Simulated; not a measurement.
# CoGe: gaps at several levels of theory, part 3 of 3

How do gap and band edges of CoGe move from rung to rung, and at what price?

DFT PBE, scalar-relativistic, plane waves, PAW. Steps at another level of theory say so in their titles or inputs.

## (4) Levels with PBE

input.yaml

```yaml
crystal:
  lattice:
    - [4.6352061402, 0.0, 0.0]
    - [0.0, 4.6352061402, 0.0]
    - [0.0, 0.0, 4.6352061402]
  atoms:
    - { symbol: Co, position: [0.6357931814, 0.1357931814, 0.3642068186] }
    - { symbol: Co, position: [0.1357931814, 0.3642068186, 0.6357931814] }
    - { symbol: Co, position: [0.3642068186, 0.6357931814, 0.1357931814] }
    - { symbol: Co, position: [0.8642068186, 0.8642068186, 0.8642068186] }
    - { symbol: Ge, position: [0.3394237081, 0.8394237081, 0.6605762919] }
    - { symbol: Ge, position: [0.8394237081, 0.6605762919, 0.3394237081] }
    - { symbol: Ge, position: [0.6605762919, 0.3394237081, 0.8394237081] }
    - { symbol: Ge, position: [0.1605762919, 0.1605762919, 0.1605762919] }
basis:
  ecutwfc: 420
kpoints:
  mp_grid: { grid: [8, 8, 8] }
  band_path:
    path:
      - [0.0, 0.0, 0.0]
      - [0.0, 0.5, 0.0]
      - [0.5, 0.5, 0.0]
      - [0.5, 0.5, 0.5]
      - [0.5, 0.0, 0.0]
      - [0.0, -0.5, -0.5]
    npoints: 1
hamiltonian:
  xc: pbe
scf:
  occupations: { method: gaussian, width: 0.1 }
  n_extra_bands: 7
output:
  forces: true
  stress: true
  eigenvalues: true
```

On the command line:

```console
$ dft run input.yaml --threads 2 --pin off --max-ram 5120MiB --backend cpu --events-out ev --progress --plain --runs-dir out
```

Log:

```text
Warning: RAYON_NUM_THREADS=2 ignored (pool sized by the plan → 2); use --threads N
scf.n_extra_bands = 7 over 62 filled bands (N_el = 124.0): the run solves 69 bands
Engine: dft, x86_64-unknown-linux-gnu
Pseudopotentials: kind: paw
Pseudopotential: Co, paw, valence charge 17, recommended cutoff 420 eV (normal), Co.paw
Pseudopotential: Ge, paw, valence charge 14, recommended cutoff 420 eV (normal), Ge.paw
Functional definition: PBE
  parameter kappa = 0.804
  parameter beta = 0.06672455060314922
  exchange = pbe_x(kappa = kappa, mu = beta*pi^2/3)
  correlation = pbe_c(beta = beta)
Crystal: 8 atoms, lattice volume = 99.588 Å³
Basis set: ecut = 420 eV, 1935 PW (Γ), exchange–correlation on 64×64×64 points (8 copies of the dense FFT grid, shifted against one another)
Bands: 69, of which v1, the nominal top of the filled ones, is band 62 counted from 1 (61 counted from 0)
Symmetry: 12 space group operations
Space group: P213 (ITA 198), of the structure as read, at distance tolerance 4.6e-5 Å
k-points: 45 of 512 (time reversal used)
Non-local potential: Co, projectors of the file, l = 0: 3, l = 1: 2, l = 2: 3, l = 3: 1
Non-local potential: Ge, projectors of the file, l = 0: 2, l = 1: 2, l = 2: 3, l = 3: 1
PAW form: soft (Blöchl's): semilocal exchange-correlation on the pseudo side does not see the compensation charge
PAW one-centre angular grid: Co, 590 points (default); XC on 64 Gauss nodes
PAW one-centre angular grid: Ge, 590 points (default); XC on 64 Gauss nodes
Initial density: superposition of atomic densities (neutral atoms: chi_scale 0, normalization atom), corrected by the library's trained network
Initial wavefunctions: pseudopotential atomic-orbital guess
Functional: x = pbe(κ = 0.804, μ = 0.2195149727645171), c = pbe(β = 0.06672455060314922)
SCF iter   1: F=—  HF=-37686.091800 eV  |F-HF|=—  |Δ(HF+E_count)|=         —  Δρ=7.47e-3  dr2=1.17e-2  ethr=1.77e-3  ⟨swp⟩=5.3  Hψ=10170  notcnv=0  defer=1
preconditioner: auto → Kerker (q_TF=auto, 2.830 Å⁻¹)  [metal: Δε(μ)=0.084 eV  Ē_g=14.750 eV  σ=0.100 eV  W_gap=0.40  n_scr=32 (ndim 8)  ℏωp=35.7 eV  f_vac=0.000  D(μ)=2.00/eV (n_scr^D=6)]
SCF iter   2: F=—  HF=-37686.088497 eV  |F-HF|=—  |Δ(HF+E_count)|=   3.30e-3  Δρ=2.92e-3  dr2=2.16e-3  ethr=9.45e-6  ⟨swp⟩=2.0  Hψ=4524  notcnv=0  defer=2
SCF iter   3: F=—  HF=-37686.088454 eV  |F-HF|=—  |Δ(HF+E_count)|=   4.29e-5  Δρ=7.00e-4  dr2=2.49e-4  ethr=1.74e-6  ⟨swp⟩=2.4  Hψ=4497  notcnv=0  defer=2
SCF iter   4: F=—  HF=-37686.088504 eV  |F-HF|=—  |Δ(HF+E_count)|=   4.93e-5  Δρ=1.38e-4  dr2=1.61e-5  ethr=2.01e-7  ⟨swp⟩=2.0  Hψ=4735  notcnv=0  defer=2
SCF iter   5: F=—  HF=-37686.088747 eV  |F-HF|=—  |Δ(HF+E_count)|=   2.44e-4  Δρ=6.62e-5  dr2=5.15e-6  ethr=1.30e-8  ⟨swp⟩=2.0  Hψ=4363  notcnv=0  defer=2
SCF iter   6: F=—  HF=-37686.088746 eV  |F-HF|=—  |Δ(HF+E_count)|=   1.13e-6  Δρ=2.43e-5  dr2=4.36e-7  ethr=4.15e-9  ⟨swp⟩=2.0  Hψ=4833  notcnv=0  defer=2
SCF iter   7: F=-37686.088746 eV  HF=-37686.088746 eV  |F-HF|=7.46e-8  |Δ(HF+E_count)|=   2.81e-8  Δρ=1.26e-5  dr2=9.82e-8  ethr=8.06e-11  ⟨swp⟩=7.5  Hψ=12009  notcnv=0
SCF 1 converged in 7 iterations: F = -37686.088746 eV  dr2 = 9.82e-8
NSCF: frozen V_eff on 6 k-points
SCF converged after 7 iterations
Free energy (F): -37686.088746 eV
Harris-Foulkes:  -37686.088746 eV  (|F-HF|=7.46e-8)
Internal energy: -37686.077892 eV  (E = F + TS)
E sigma→0 (E₀):  -37686.083319 eV
Entropy (-TS):   -0.010854 eV (-1.357 meV/atom)
Fermi energy:    17.078661 eV
--- Per-component energies (eV) ---
  E_band       = -1201.935292
  E_kinetic    = 2274.820046
  E_local      = -19639.792401  (includes V_loc(G=0)·N_el)
  E_nonlocal   = 3514.375345
  E_hartree    = 8484.973138
  E_xc         = -942.343365
  E_vxc        = -1085.286252  (∫ρ·V_xc dr)
  E_paw        = -14157.239136  (= ΣΔE_a)
  E_vpaw       = -3235.955658  (= ΣTr[D̂ρ^β])
  E_aug_tail   = 0.001541  (compensation charges beyond the density's cutoff)
  E_ewald      = -17220.873060
  E_smearing   = -0.010854  (= −TS)
  E_closure    = -0.000000  (closes the sum)
  Σ components = -37686.088746   (vs F -37686.088746, Δ=0.00e0)
--- Forces (eV/Å), atoms counted from 1 ---
  atom   1  Co     0.00001724     0.00001724    -0.00001724
  atom   2  Co     0.00001724    -0.00001724     0.00001724
  atom   3  Co    -0.00001724     0.00001724     0.00001724
  atom   4  Co    -0.00001724    -0.00001724    -0.00001724
  atom   5  Ge     0.00009191     0.00009191    -0.00009191
  atom   6  Ge     0.00009191    -0.00009191     0.00009191
  atom   7  Ge    -0.00009191     0.00009191     0.00009191
  atom   8  Ge    -0.00009191    -0.00009191    -0.00009191
  max |Σ_I F_I| component: 1.62e-16 eV/Å
--- Stress (GPa, compression-positive) ---
        0.044451      -0.000000       0.000000
       -0.000000       0.044451       0.000000
        0.000000       0.000000       0.044451
  P = ⅓ Tr σ = 0.0445 GPa (0.445 kbar)
--- Band table (eV; the first three rows and the last of 45) ---
  k-point 0: bands = ["-77.5467", "-77.5403", "-77.5403", "-77.5403", "-40.9188", "-40.9188", "-40.9188", "-40.8937", "-40.8644", "-40.8644", "-40.8644", "-40.8415", "-40.8415", "-40.8323", "-40.8323", "-40.8323", "-7.7465", "-7.7465", "-7.7465", "-7.7070", "-7.7070", "-7.7070", "-7.6837", "-7.6837", "-7.6837", "-7.6581", "-7.6581", "-7.6545", "-7.6310", "-7.6310", "-7.6310", "-7.6227", "-7.6227", "-7.6029", "-7.6029", "-7.6029", "3.4637", "8.5410", "8.5410", "8.5410", "11.9811", "11.9811", "11.9811", "13.7541", "13.7541", "13.7541", "14.1713", "14.4135", "14.4135", "14.6895", "14.6895", "14.6895", "15.1828", "15.1828", "15.1828", "16.3483", "16.3483", "16.3483", "16.4203", "16.4203", "17.0060", "17.0060", "17.0060", "18.8455", "18.8455", "18.8455", "19.8203", "19.8203", "20.4755"]
  k-point 1: bands = ["-77.5465", "-77.5411", "-77.5403", "-77.5398", "-40.9211", "-40.9191", "-40.9156", "-40.8944", "-40.8681", "-40.8653", "-40.8598", "-40.8413", "-40.8406", "-40.8332", "-40.8330", "-40.8317", "-7.7477", "-7.7457", "-7.7457", "-7.7090", "-7.7060", "-7.7019", "-7.6890", "-7.6859", "-7.6765", "-7.6614", "-7.6587", "-7.6510", "-7.6377", "-7.6354", "-7.6271", "-7.6257", "-7.6210", "-7.6084", "-7.5992", "-7.5963", "3.5705", "7.7918", "8.6127", "9.0900", "11.5317", "12.0510", "12.6106", "13.1230", "13.4911", "14.1362", "14.3168", "14.4128", "14.5283", "14.6708", "14.7248", "14.7288", "15.0839", "15.1528", "15.3328", "16.2406", "16.2413", "16.3960", "16.4237", "16.5030", "16.8773", "16.9740", "17.2561", "18.4135", "18.6556", "19.0138", "19.2904", "19.9664", "20.6238"]
  k-point 2: bands = ["-77.5460", "-77.5420", "-77.5401", "-77.5396", "-40.9223", "-40.9200", "-40.9118", "-40.8964", "-40.8704", "-40.8674", "-40.8546", "-40.8408", "-40.8385", "-40.8350", "-40.8344", "-40.8317", "-7.7482", "-7.7440", "-7.7437", "-7.7153", "-7.6999", "-7.6982", "-7.6886", "-7.6864", "-7.6704", "-7.6687", "-7.6605", "-7.6460", "-7.6452", "-7.6401", "-7.6316", "-7.6261", "-7.6212", "-7.6134", "-7.5924", "-7.5900", "3.8881", "6.8877", "8.8189", "9.4698", "11.3692", "12.2183", "12.5531", "12.9849", "13.2392", "13.9379", "14.4749", "14.5009", "14.6819", "14.7329", "14.7774", "14.8154", "15.0420", "15.1879", "15.4070", "16.0081", "16.1858", "16.3345", "16.4368", "16.5516", "16.7918", "16.8856", "17.7760", "18.1103", "18.3642", "18.6514", "18.9070", "20.2400", "20.8588"]
  k-point 44: bands = ["-77.5419", "-77.5419", "-77.5419", "-77.5419", "-40.9140", "-40.9140", "-40.9140", "-40.9140", "-40.8603", "-40.8603", "-40.8603", "-40.8603", "-40.8316", "-40.8316", "-40.8316", "-40.8316", "-7.7204", "-7.7204", "-7.7204", "-7.7204", "-7.7169", "-7.7169", "-7.7169", "-7.7169", "-7.6497", "-7.6497", "-7.6497", "-7.6497", "-7.6404", "-7.6404", "-7.6404", "-7.6404", "-7.6064", "-7.6064", "-7.6064", "-7.6064", "7.2871", "7.2871", "7.2871", "7.2871", "10.5469", "10.5469", "10.5469", "10.5469", "14.6276", "14.6276", "14.6276", "14.6276", "14.6367", "14.6367", "14.6367", "14.6367", "15.9762", "15.9762", "15.9762", "15.9762", "16.1217", "16.1217", "16.1217", "16.1217", "16.8685", "16.8685", "16.8685", "16.8685", "21.4677", "21.4677", "21.4677", "21.4677", "22.4727"]
```

Run time: 39 s. Hardware: 2 threads of AMD EPYC (Zen 3), shared host; peak memory 0.54 GiB.

Levels at named points, in eV from the top of the last band filled by count:

```
point  band 60  band 61  band 62  band 63  band 64  band 65
    Γ    -0.66    -0.07    -0.07    -0.07     1.77     1.77
    X    -0.56    -0.39    -0.39     0.90     0.90     0.96
    M    -0.84     0.00     0.00     0.34     0.34     1.42
    R    -0.96    -0.21    -0.21    -0.21    -0.21     4.39
  X_1    -0.56    -0.39    -0.39     0.90     0.90     0.96
 top*    -0.84     0.00     0.00     0.34     0.34     1.42
```

* Points where the relaxation's level has its edges, typed into the path; another level's edges can lie beside them.

## (5) Levels with r2SCAN

Changes to input.yaml since step 4:

```diff
@@ -15,3 +15,3 @@
 basis:
-  ecutwfc: 420
+  ecutwfc: 500
 kpoints:
@@ -28,3 +28,3 @@
 hamiltonian:
-  xc: pbe
+  xc: r2scan
 scf:
```

On the command line:

```console
$ dft run input.yaml --threads 2 --pin off --max-ram 5120MiB --backend cpu --events-out ev --progress --plain --runs-dir out
```

Log (excerpt; [...] marks lines left out):

```text
Warning: RAYON_NUM_THREADS=2 ignored (pool sized by the plan → 2); use --threads N
scf.n_extra_bands = 7 over 62 filled bands (N_el = 124.0): the run solves 69 bands
[...]
Pseudopotentials: kind: paw
Pseudopotential: Co, paw, valence charge 17, recommended cutoff 500 eV (meta_gga), Co.paw
Pseudopotential: Ge, paw, valence charge 14, recommended cutoff 500 eV (meta_gga), Ge.paw
Functional definition: r2SCAN
[...]
Crystal: 8 atoms, lattice volume = 99.588 Å³
[...]
  atom   5  Ge    -0.03163166    -0.03163166     0.03163166
  atom   6  Ge    -0.03163166     0.03163166    -0.03163166
  atom   7  Ge     0.03163166    -0.03163166    -0.03163166
  atom   8  Ge     0.03163166     0.03163166     0.03163166
[...]
--- Stress (GPa, compression-positive) ---
       -6.414434      -0.000000       0.000000
       -0.000000      -6.414434       0.000000
        0.000000       0.000000      -6.414434
  P = ⅓ Tr σ = -6.4144 GPa (-64.144 kbar)
--- Band table (eV; the first three rows and the last of 45) ---
[...]
```

Wall time 95 s (2 threads of AMD EPYC (Zen 3), shared host); peak memory 0.73 GiB.

Levels at named points, in eV from the top of the last band filled by count:

| point | band 60 | band 61 | band 62 | band 63 | band 64 | band 65 |
| --- | --- | --- | --- | --- | --- | --- |
| Γ | -0.70 | -0.06 | -0.06 | -0.06 | 1.91 | 1.91 |
| X | -0.57 | -0.39 | -0.39 | 0.97 | 0.97 | 1.02 |
| M | -0.88 | 0.00 | 0.00 | 0.40 | 0.40 | 1.52 |
| R | -0.98 | -0.19 | -0.19 | -0.19 | -0.19 | 4.70 |
| X_1 | -0.57 | -0.39 | -0.39 | 0.97 | 0.97 | 1.02 |
| top* | -0.88 | 0.00 | 0.00 | 0.40 | 0.40 | 1.52 |

* Points where the relaxation's level has its edges, typed into the path; another level's edges can lie beside them.

## (6) The ladder

```
 level  k mesh  gap (eV)  least direct gap (eV)  top at  bottom at  CPU time (s)
   PBE   8×8×8      0.00                   0.00       M          R            74
r2SCAN   8×8×8      0.00                   0.00       M          R           180
```

Gaps are by band count over the mesh and the named points; a gap of 0 means that the bands overlap or touch.

## (7) What came out

This closing draws on all 3 parts. Changes of volume or cell count from the first structure of part 1.

| quantity | value |
| --- | --- |
| relaxed cell | a = 4.635 Å, b = 4.635 Å, c = 4.635 Å, α = 90.00°, β = 90.00°, γ = 90.00° |
| space group (0.01 Å) | P2_13 (No. 198) |
| volume | 12.45 Å³/atom |
| formation energy (elements from runs with the same settings, not shown) | -0.19 eV/atom |
| gap, PBE | 0.00 eV |
| gap, r2SCAN | 0.00 eV |

**Reading.** Relaxation raised the volume by 3.7 %. Measured lattice constant a of CoGe: 4.637 Å (powder; quoted in “Possible quadrupole-order-driven commensurate-incommensurate phase transition in B20 CoGe”, 2022, arxiv:2204.08638). This calculation gives 4.635 Å (0.0 %). 2 values of this kind are on record (4.631 to 4.637 Å); this one was drawn at random. That is the cell relaxed with PBE, without thermal expansion or zero-point motion. No level opens a gap. 
